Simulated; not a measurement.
# Ge: response to strain

Ge is deformed so: x and y strained by -1 %, z held. What stress and forces result, by LAPW, PAW and all-electron datasets made for the crystal?

Method: DFT PBE, scalar-relativistic.

### Step 1. Starting point

The structure is cubic, space group Fd-3m (No. 227). Conventional cell: a = 5.658 Å, b = 5.658 Å, c = 5.658 Å, α = 90.00°, β = 90.00°, γ = 90.00°. Ge (site symmetry -43m) is surrounded by 4 Ge at 2.45 Å.

Coordinates:

```
CELL_PARAMETERS angstrom
0.00000 2.82877 2.82877
2.82877 0.00000 2.82877
2.82877 2.82877 0.00000
ATOMIC_POSITIONS crystal
Ge 0.50000 0.50000 0.50000
Ge 0.75000 0.75000 0.75000
```

Atoms are numbered in the order of the input: Ge1, Ge2.

### Step 2. The deformed structure

Space group Fd-3m before, I4_1/amd after.

### Step 3. Full-potential LAPW

input.yaml reads:

```yaml
crystal:
  lattice:
    - [0.0, 2.8004823, 2.82877]
    - [2.8004823, 0.0, 2.82877]
    - [2.8004823, 2.8004823, 0.0]
  atoms:
    - { symbol: Ge, position: [0.5, 0.5, 0.5] }
    - { symbol: Ge, position: [0.75, 0.75, 0.75] }
kpoints:
  mp_grid: { grid: [11, 11, 11] }
scf:
  occupations: { method: fermi_dirac, width: 0.05 }
hamiltonian:
  xc: pbe
  pseudopotentials: { kind: all_electron, lapw: { basis_error: 0.0005 } }
output:
  forces: true
  stress: true
  eigenvalues: true
```

The log of the run, cut to the lines that bear on the results:

```text
LAPW: plane waves up to 9.550 Å⁻¹, error target 5.0e-4 eV per atom; small_component_spin mean_spin; Ge in spheres of 1.217 Å, 22 of its electrons in bands, Dirac shells []
[...]
Pseudopotentials: kind: all_electron
Pseudopotential: Ge, LAPW, valence charge 22, Koelling and Harmon's equation, gaussian nucleus
Functional definition: PBE
[...]
Crystal: 2 atoms, lattice volume = 44.370 Å³
Basis set: ecut = 347.48893087552045 eV, 645 PW (Γ), exchange–correlation at level 2
Bands: 27, of which v1, the nominal top of the filled ones, is band 22 counted from 1 (21 counted from 0)
Symmetry: 16 space group operations
Space group: I41/amd (ITA 141), of the structure as read, at distance tolerance 3.5e-5 Å
k-points: 126 of 1331
[...]
SCF iter   1: F=—  HF=-114232.644923 eV  |F-HF|=—  |Δ(HF+E_count)|=         —  Δρ=2.99e-2  dr2=4.46e-1  ethr=1.01e-3  ⟨swp⟩=2.1  Hψ=20958  notcnv=0
[...]
the basis was enlarged: its passes take 293.0 KiB over the memory plan, 1 of 1 planned eigensolver slots
[...]
SCF iter   6: F=-114232.563126 eV  HF=-114232.563126 eV  |F-HF|=7.25e-8  |Δ(HF+E_count)|=   5.45e-6  Δρ=9.26e-6  dr2=3.04e-8  ethr=4.45e-9  ⟨swp⟩=3.0  Hψ=9964  notcnv=0
[...]
SCF converged after 6 iterations
Free energy (F): -114232.563126 eV
[...]
E sigma→0 (E₀):  -114232.562998 eV
Entropy (-TS):   -0.000258 eV (-0.129 meV/atom)
Fermi energy:    10.391591 eV
[...]
--- Forces (eV/Å), atoms counted from 1 ---
  atom   1  Ge     0.00000000     0.00000000     0.00000000
  atom   2  Ge    -0.00000000     0.00000000     0.00000000
[...]
--- Stress (GPa, compression-positive) ---
        5.482327       0.000000       0.000000
        0.000000       5.482327       0.000000
        0.000000       0.000000       4.744945
  P = ⅓ Tr σ = 5.2365 GPa (52.365 kbar)
--- Band table (eV; the first three rows and the last of 126) ---
[...]
```

Run time: 22 s. Hardware: 1 thread, shared host.

Result: pressure 5.24 GPa; gap on the k mesh 0.19 eV (an odd mesh misses the zone boundary).

### Step 4. Frozen-core PAW

Changes to input.yaml since step 3:

```diff
@@ -14,3 +14,3 @@
   xc: pbe
-  pseudopotentials: { kind: all_electron, lapw: { basis_error: 0.0005 } }
+  pseudopotentials: { kind: paw }
 output:
@@ -19 +19,2 @@
   eigenvalues: true
+  efg: { contact_densities: true }
```

The log of the run, cut to the lines that bear on the results:

```text
[...]
Pseudopotentials: kind: paw
Pseudopotential: Ge, paw, valence charge 14, recommended cutoff 420 eV (normal)
[... 1 set-up line as earlier in the session ...]
[...]
Crystal: 2 atoms, lattice volume = 44.370 Å³
Basis set: ecut = 420 eV, 885 PW (Γ), exchange–correlation on 54×54×54 points (8 copies of the dense FFT grid, shifted against one another)
Bands: 18, of which v1, the nominal top of the filled ones, is band 14 counted from 1 (13 counted from 0)
[... 2 set-up lines as earlier in the session ...]
k-points: 126 of 1331
[...]
SCF iter   1: F=—  HF=-8589.913892 eV  |F-HF|=—  |Δ(HF+E_count)|=         —  Δρ=1.17e-3  dr2=5.67e-4  ethr=1.77e-3  ⟨swp⟩=6.0  Hψ=10867  notcnv=0
[...]
  atom   1  Ge    -0.00000000    -0.00000000     0.00000000
  atom   2  Ge     0.00000000    -0.00000000     0.00000000
[...]
--- Stress (GPa, compression-positive) ---
        5.487994       0.000000       0.000000
        0.000000       5.487994       0.000000
        0.000000       0.000000       4.751725
  P = ⅓ Tr σ = 5.2426 GPa (52.426 kbar)
--- PAW observables at the nuclei: V_zz in 10²¹ V/m², potentials from the cell's mean, atoms counted from 1 ---
  atom   1  Ge V_zz =    -0.042665   η = 0.0000   by run symmetry: allowed
            electrostatic potential = -4321.845632 V   contact ρ = 210252.997606 e/Å³
  atom   2  Ge V_zz =    -0.042665   η = 0.0000   by run symmetry: allowed
            electrostatic potential = -4321.845632 V   contact ρ = 210252.997606 e/Å³
--- Band table (eV; the first three rows and the last of 126) ---
  k-point 0: bands = ["-15.9854", "-15.9854", "-15.9827", "-15.9478", "-15.9466", "-15.7273", "-15.7230", "-15.7230", "-15.7109", "-15.7082", "-4.0817", "8.7950", "8.8750", "8.8750", "9.0628", "11.3897", "11.3897", "11.4385"]
[...]
```

Wall time 11 s (1 thread, shared host).

Result: pressure 5.24 GPa; gap on the k mesh 0.19 eV (an odd mesh misses the zone boundary); Vzz Ge1 -0.04 (η = 0.00) (10²¹ V/m²).

### Step 5. All-electron PAW on datasets made for the crystal

Changes to input.yaml since step 4:

```diff
@@ -14,3 +14,3 @@
   xc: pbe
-  pseudopotentials: { kind: paw }
+  pseudopotentials: { kind: all_electron, datasets: crystal }
 output:
```

The log of the run, cut to the lines that bear on the results:

```text
[...]
[... 1 set-up line as earlier in the session ...]
Pseudopotential: Ge, paw, valence charge 14, recommended cutoff 160 eV (normal), Koelling and Harmon's equation, gaussian nucleus
[... 1 set-up line as earlier in the session ...]
[...]
Crystal: 2 atoms, lattice volume = 44.370 Å³
Basis set: ecut = 160 eV, 181 PW (Γ), exchange–correlation on 48×48×48 points (8 copies of the dense FFT grid, shifted against one another)
Bands: 8, of which v1, the nominal top of the filled ones, is band 4 counted from 1 (3 counted from 0)
[... 2 set-up lines as earlier in the session ...]
k-points: 126 of 1331
[...]
SCF iter   1: F=—  HF=-114232.620425 eV  |F-HF|=—  |Δ(HF+E_count)|=         —  Δρ=3.42e-2  dr2=4.85e-1  ethr=7.18e-3  ⟨swp⟩=3.1  Hψ=7258  notcnv=0
[...]
--- Forces (eV/Å), atoms counted from 1 ---
  atom   1  Ge     0.00000000    -0.00000000     0.00000000
  atom   2  Ge    -0.00000000     0.00000000     0.00000000
[...]
--- Stress (GPa, compression-positive) ---
        5.481370       0.000000       0.000000
        0.000000       5.481370       0.000000
        0.000000       0.000000       4.744003
  P = ⅓ Tr σ = 5.2356 GPa (52.356 kbar)
  It holds what live shells' own plane waves past their cutoff add
--- PAW observables at the nuclei: V_zz in 10²¹ V/m², potentials from the cell's mean, atoms counted from 1 ---
  atom   1  Ge V_zz =    -0.031078   η = 0.0000   by run symmetry: allowed
            electrostatic potential = -4321.784290 V   contact ρ = 210323.016563 e/Å³
  atom   2  Ge V_zz =    -0.031078   η = 0.0000   by run symmetry: allowed
            electrostatic potential = -4321.784290 V   contact ρ = 210323.016563 e/Å³
--- Band table (eV; the first three rows and the last of 126) ---
  k-point 0: bands = ["-2.6418", "10.2325", "10.3124", "10.3124", "10.5071", "12.8301"]
[...]
```

It took 19 s on 1 thread, shared host.

In short: pressure 5.24 GPa; gap on the k mesh 0.19 eV (an odd mesh misses the zone boundary); Vzz Ge1 -0.03 (η = 0.00) (10²¹ V/m²).

### Step 6. Stress and forces compared

Stress (GPa, compression positive):

```
          method    xx    yy    zz    yz    xz    xy
            LAPW  5.48  5.48  4.74  0.00  0.00  0.00
             PAW  5.49  5.49  4.75  0.00  0.00  0.00
crystal datasets  5.48  5.48  4.74  0.00  0.00  0.00
```

| method | pressure (GPa) | gap on the k mesh (eV) | Vzz Ge1 (10²¹ V/m²) | SCF cycles, all passes | time |
| --- | --- | --- | --- | --- | --- |
| LAPW | 5.24 | 0.19 | – | 6 | 22 s |
| PAW | 5.24 | 0.19 | -0.04 | 6 | 11 s |
| crystal datasets | 5.24 | 0.19 | -0.03 | 7 | 19 s |

### Step 7. What came out

| quantity | value |
| --- | --- |
| pressure | LAPW 5.24, PAW 5.24, crystal datasets 5.24 GPa |
| largest shear or deviatoric stress (LAPW) | 0.49 GPa |

What this shows: The largest part of the stress beyond the pressure is 0.49 GPa in size, in the zz component; the atoms are carried along and not relaxed. No run of the undeformed cell stands beside it, so the pressure holds what the given cell had before the change. PAW: stress within 0.01 GPa of LAPW. Crystal datasets: stress within 0.01 GPa of LAPW.
